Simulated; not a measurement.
# VO(OH)3 (VH₃O₄): single points with varied inputs

How do the results and run time of VO(OH)3 (VH₃O₄) respond when the settings are drawn wide?

Program: an electronic-structure code, Gaussian basis. Level of theory: the settings change from run to run. These are calculated values, not measurements.

### Step 1. The relaxed structure

The structure was relaxed beforehand with PBE0-D4/def2-SVP.

8 atoms, charge 0, spin multiplicity 1.

Atoms are counted from 1 here; the program's logs count them from 0.

Bond lengths: V1–O2 1.546 Å, V1–O3 1.751 Å, V1–O5 1.751 Å, V1–O7 1.751 Å, O3–H4 0.964 Å, O5–H6 0.964 Å, O7–H8 0.964 Å. Angles: O2–V1–O3 109.1°, O2–V1–O5 109.1°, O2–V1–O7 109.1°, O3–V1–O5 109.9°, O3–V1–O7 109.9°, O5–V1–O7 109.9°, V1–O3–H4 121.7°, V1–O5–H6 121.7°, V1–O7–H8 121.7°.

As a file:

```tsv
atom	x (Å)	y (Å)	z (Å)
V1	0.00012	0.00009	0.00684
O2	0.02241	0.02861	1.55271
O3	1.59454	0.40090	-0.59559
H4	2.32646	0.59757	0.00048
O5	-1.16600	1.17193	-0.57000
H6	-1.67948	1.71668	0.03760
O7	-0.45305	-1.60403	-0.52908
H8	-0.64499	-2.31175	0.09702
```

### Step 2. BHLYP/def2-mTZVP

This run has charge -1, multiplicity 2, D3(BJ) with three-body dispersion.

The input, in.yaml:

```yaml
crystal:
  periodic: [false, false, false]
  atoms:
    - {symbol: V, position_ang: [0.000119, 0.000085, 0.006843]}
    - {symbol: O, position_ang: [0.022407, 0.028608, 1.552708]}
    - {symbol: O, position_ang: [1.594538, 0.400896, -0.595595]}
    - {symbol: H, position_ang: [2.326455, 0.597574, 0.000481]}
    - {symbol: O, position_ang: [-1.165999, 1.171926, -0.569996]}
    - {symbol: H, position_ang: [-1.679475, 1.716683, 0.037602]}
    - {symbol: O, position_ang: [-0.453053, -1.604025, -0.529078]}
    - {symbol: H, position_ang: [-0.644991, -2.311746, 0.097024]}
basis:
  gaussian: {orbitals: def2-mTZVP}
total_charge: -1
magnetization: {spin_polarized: true, initial_magnetization: 1}
hamiltonian: {xc: {name: BHLYP}, dispersion: d3bjatm}
scf: {omitted_lower_state_checks: [starts]}
```

Run with:

```
> dft run in.yaml --threads 4 --pin off --events-out ev --progress --plain --max-ram 3916MiB
```

What it wrote:

```text
Functional definition: BHLYP
  name "BHLYP"
  cite "Becke, J. Chem. Phys. 98, 1372 (1993) doi:10.1063/1.464304"
  cite "Becke, Phys. Rev. A 38, 3098 (1988) doi:10.1103/PhysRevA.38.3098"
  cite "Lee, Yang & Parr, Phys. Rev. B 37, 785 (1988) doi:10.1103/PhysRevB.37.785"
  parameter a = 0.5
  exchange = (1 - a)*b88_x + a*exact_x
  correlation = lyp_c
these checks for a lower state are left out or cut short: starts
1268 factors; their error is unknown
mean field evaluation 1: about -33906.0062 eV, gradient 7.2e1 eV
mean field evaluation 2: about -33523.1736 eV, gradient 4.0e2 eV
mean field evaluation 4: about -33921.3001 eV, gradient 4.1e1 eV
mean field evaluation 8: about -33926.1591 eV, gradient 2.5e-1 eV
mean field evaluation 16: about -33926.3463 eV, gradient 1.7e-2 eV
mean field evaluation 32: about -33926.3373 eV, gradient 1.5e0 eV
mean field -33926.35054388 eV, -1246.7703863811 hartree, gradient 7.1e-6 eV, S^2 0.755113; 0 other end points of the search recorded, 0 dependent functions left out
reference -33926.35073204 eV, -1246.7703932961 hartree; 30, 29 occupied and 108, 109 virtual orbitals, 1268 factors
Total energy: -33926.56489328 eV, -1246.7782635766 hartree
Checks for a lower state left out: starts
```

It took 20 s on 4 threads of Arm Neoverse N1, shared host; peak memory 0.7 GiB.

⟨S²⟩ 0.755.

### Step 3. rPW86-PBE/6-31G*

Options: multiplicity 3, atoms shaken by 0.08 Å, density fitting with def2-universal-jkfit, a point charge of 2.00 e beside it, D3(BJ) with three-body dispersion, the search for lower states set to full.

The input, in.yaml:

```yaml
crystal:
  periodic: [false, false, false]
  atoms:
    - {symbol: V, position_ang: [0.006503, 0.094463, 0.027930]}
    - {symbol: O, position_ang: [0.000217, -0.032293, 1.678828]}
    - {symbol: O, position_ang: [1.585488, 0.392500, -0.583326]}
    - {symbol: H, position_ang: [2.275566, 0.492585, -0.049144]}
    - {symbol: O, position_ang: [-1.254066, 1.259411, -0.504399]}
    - {symbol: H, position_ang: [-1.691915, 1.723801, 0.080130]}
    - {symbol: O, position_ang: [-0.460007, -1.548316, -0.553885]}
    - {symbol: H, position_ang: [-0.633100, -2.239672, -0.024822]}
basis:
  gaussian: {orbitals: "6-31G*", fitting: {mean_field: def2-universal-jkfit}, point_charges: [{charge: 2.00, position_ang: [4.812, 0.701, -0.465]}]}
magnetization: {spin_polarized: true, initial_magnetization: 2}
hamiltonian: {xc: {name: rPW86-PBE}, dispersion: d3bjatm}
scf: {lower_state_search: full}
output: {forces: true}
```

Launched as before.

What it wrote (excerpt; [...] marks lines left out):

```text
Functional definition: rPW86-PBE
  name "rPW86-PBE"
  cite "Murray, Lee & Langreth, J. Chem. Theory Comput. 5, 2754 (2009) doi:10.1021/ct900365q"
  cite "Perdew, Burke & Ernzerhof, Phys. Rev. Lett. 77, 3865 (1996) doi:10.1103/PhysRevLett.77.3865"
  parent pbe
[...]
626 factors; integrals over basis functions are off by at most 1.7e-1 eV
[...]
mean field -33953.84141148 eV, -1247.7806571316 hartree, gradient 2.7e-6 eV, S^2 2.004604; 14 other end points of the search recorded, 0 dependent functions left out
[...]
reference -33953.84156956 eV, -1247.7806629410 hartree; 30, 28 occupied and 72, 74 virtual orbitals, 626 factors
Total energy: -33953.98192361 eV, -1247.7858208569 hartree
Atom 0 at     0.006503     0.094463     0.027930 Å, force    -1.675280    -1.238521    -0.488112 eV/Å
Atom 1 at     0.000217    -0.032293     1.678828 Å, force     0.344423     0.134641     0.815437 eV/Å
Atom 2 at     1.585488     0.392500    -0.583326 Å, force    -3.848123    -0.279715    -5.707763 eV/Å
Atom 3 at     2.275566     0.492585    -0.049144 Å, force     7.304810     1.063824     5.061756 eV/Å
Atom 4 at    -1.254066     1.259411    -0.504399 Å, force     3.695608    -3.756298    -5.476397 eV/Å
Atom 5 at    -1.691915     1.723801     0.080130 Å, force    -4.450838     4.617389     5.521497 eV/Å
Atom 6 at    -0.460007    -1.548316    -0.553885 Å, force     1.628558     4.531551    -3.368176 eV/Å
Atom 7 at    -0.633100    -2.239672    -0.024822 Å, force    -1.730027    -4.957009     3.514656 eV/Å
Dipole moment:    -1.442773    -0.237350     0.234917 e Å
```

Wall time 68 s (4 threads of Arm Neoverse N1, shared host).

Largest force 8.951 eV/Å, dipole 7.11 D, ⟨S²⟩ 2.005.

### Step 4. B3LYP5/def2-mTZVPP

The input, in.yaml:

```yaml
crystal:
  periodic: [false, false, false]
  atoms:
    - {symbol: V, position_ang: [0.000119, 0.000085, 0.006843]}
    - {symbol: O, position_ang: [0.022407, 0.028608, 1.552708]}
    - {symbol: O, position_ang: [1.594538, 0.400896, -0.595595]}
    - {symbol: H, position_ang: [2.326455, 0.597574, 0.000481]}
    - {symbol: O, position_ang: [-1.165999, 1.171926, -0.569996]}
    - {symbol: H, position_ang: [-1.679475, 1.716683, 0.037602]}
    - {symbol: O, position_ang: [-0.453053, -1.604025, -0.529078]}
    - {symbol: H, position_ang: [-0.644991, -2.311746, 0.097024]}
basis:
  gaussian: {orbitals: def2-mTZVPP}
hamiltonian: {xc: {name: B3LYP5}}
output: {forces: true}
```

The command is unchanged.

What it wrote (excerpt; [...] marks lines left out):

```text
Functional definition: B3LYP5
  name "B3LYP5"
  cite "Stephens, Devlin, Chabalowski & Frisch, J. Phys. Chem. 98, 11623 (1994) doi:10.1021/j100096a001"
  cite "Becke, Phys. Rev. A 38, 3098 (1988) doi:10.1103/PhysRevA.38.3098"
  cite "Lee, Yang & Parr, Phys. Rev. B 37, 785 (1988) doi:10.1103/PhysRevB.37.785"
  cite "Vosko, Wilk & Nusair, Can. J. Phys. 58, 1200 (1980) doi:10.1139/p80-159"
[...]
1174 factors; their error is unknown
[...]
mean field -33926.97175316 eV, -1246.7932154011 hartree, gradient 4.8e-5 eV, S^2 0.000000; 0 other end points of the search recorded, 0 dependent functions left out
[...]
reference -33926.97197236 eV, -1246.7932234565 hartree; 29, 29 occupied and 115, 115 virtual orbitals, 1174 factors
Total energy: -33926.97197236 eV, -1246.7932234565 hartree
Atom 0 at     0.000119     0.000085     0.006843 Å, force    -0.011936    -0.013886    -0.793380 eV/Å
Atom 1 at     0.022407     0.028608     1.552708 Å, force     0.029715     0.037816     2.054454 eV/Å
Atom 2 at     1.594538     0.400896    -0.595595 Å, force     1.021188     0.255521    -0.434638 eV/Å
Atom 3 at     2.326455     0.597574     0.000481 Å, force     0.038494     0.009845    -0.006208 eV/Å
Atom 4 at    -1.165999     1.171926    -0.569996 Å, force    -0.746354     0.748327    -0.419610 eV/Å
Atom 5 at    -1.679475     1.716683     0.037602 Å, force    -0.029458     0.029852    -0.003977 eV/Å
Atom 6 at    -0.453053    -1.604025    -0.529078 Å, force    -0.290928    -1.029374    -0.391633 eV/Å
Atom 7 at    -0.644991    -2.311746     0.097024 Å, force    -0.010721    -0.038101    -0.005009 eV/Å
Dipole moment:     0.004875     0.006097     0.333467 e Å
```

It took 4.1 s on 4 threads of Arm Neoverse N1, shared host.

Largest force 2.055 eV/Å, dipole 1.60 D.

### Step 5. RPBE/def2-mTZVP

This run has charge +1, multiplicity 2, atoms shaken by 0.03 Å, a grid of angular degree 23, D3(BJ) dispersion.

The input, in.yaml:

```yaml
crystal:
  periodic: [false, false, false]
  atoms:
    - {symbol: V, position_ang: [-0.002768, 0.036112, 0.006472]}
    - {symbol: O, position_ang: [-0.010272, 0.029004, 1.553848]}
    - {symbol: O, position_ang: [1.673974, 0.397529, -0.594198]}
    - {symbol: H, position_ang: [2.369613, 0.555536, -0.004182]}
    - {symbol: O, position_ang: [-1.150925, 1.197082, -0.624331]}
    - {symbol: H, position_ang: [-1.620766, 1.760621, 0.068431]}
    - {symbol: O, position_ang: [-0.449633, -1.632833, -0.527895]}
    - {symbol: H, position_ang: [-0.678328, -2.336468, 0.105062]}
basis:
  gaussian: {orbitals: def2-mTZVP, final_grid: {core_spheres: 8, valence_spheres: 7, degree: 23}}
total_charge: 1
magnetization: {spin_polarized: true, initial_magnetization: 1}
hamiltonian: {xc: {name: RPBE}, dispersion: d3bj}
output: {forces: true}
```

Same command.

What it wrote (excerpt; [...] marks lines left out):

```text
Functional definition: RPBE
  name "RPBE"
  cite "Hammer, Hansen & Nørskov, Phys. Rev. B 59, 7413 (1999) doi:10.1103/PhysRevB.59.7413"
  cite "Perdew, Burke & Ernzerhof, Phys. Rev. Lett. 77, 3865 (1996) doi:10.1103/PhysRevLett.77.3865"
[...]
1098 factors; their error is unknown
[...]
mean field -33920.79951549 eV, -1246.5663898504 hartree, gradient 3.3e-5 eV, S^2 0.766706; 4 other end points of the search recorded, 0 dependent functions left out
[...]
reference -33920.79954519 eV, -1246.5663909420 hartree; 29, 28 occupied and 109, 110 virtual orbitals, 1098 factors
Total energy: -33921.74844752 eV, -1246.6012624593 hartree
Atom 0 at    -0.002768     0.036112     0.006472 Å, force     0.817293    -0.965834    -0.352164 eV/Å
Atom 1 at    -0.010272     0.029004     1.553848 Å, force    -0.037731     0.237281     1.439066 eV/Å
Atom 2 at     1.673974     0.397529    -0.594198 Å, force    -2.113819    -0.455078    -2.366181 eV/Å
Atom 3 at     2.369613     0.555536    -0.004182 Å, force     2.658910     0.579739     2.134295 eV/Å
Atom 4 at    -1.150925     1.197082    -0.624331 Å, force    -1.348857     1.570796     0.357737 eV/Å
Atom 5 at    -1.620766     1.760621     0.068431 Å, force     0.201047    -0.356799    -0.811835 eV/Å
Atom 6 at    -0.449633    -1.632833    -0.527895 Å, force    -0.070728    -0.124825    -0.809346 eV/Å
Atom 7 at    -0.678328    -2.336468     0.105062 Å, force    -0.106114    -0.485280     0.408428 eV/Å
Dipole moment:     0.005238    -0.011022     0.233730 e Å
```

Wall time 7.5 s (4 threads of Arm Neoverse N1, shared host).

Largest force 3.458 eV/Å, ⟨S²⟩ 0.767.

### Step 6. All runs side by side

```tsv
level	charge	multiplicity	geometry	functions	energy (eV)	time
BHLYP/def2-mTZVP	-1	2	relaxed	138	-33926.565	20 s
rPW86-PBE/6-31G*	0	3	shaken, point charge	102	-33953.982	68 s
B3LYP5/def2-mTZVPP	0	1	relaxed	144	-33926.972	4.1 s
RPBE/def2-mTZVP	1	2	shaken	138	-33921.748	7.5 s
```

### Step 7. Summary of results

| quantity | value |
| --- | --- |
| runs | 4 |
| quickest | B3LYP5/def2-mTZVPP, 4.1 s |
| slowest | rPW86-PBE/6-31G*, 68 s |

The runs differ in state or geometry as well as level, so their energies can't be set against each other. Run time spans a factor of 17, from B3LYP5/def2-mTZVPP to rPW86-PBE/6-31G*. The jobs differ in tasks and options as well as level. At the PBE0-D4/def2-SVP geometry and in the same state, runs without warnings or point charges leave forces up to 2.06 eV/Å (B3LYP5/def2-mTZVPP).
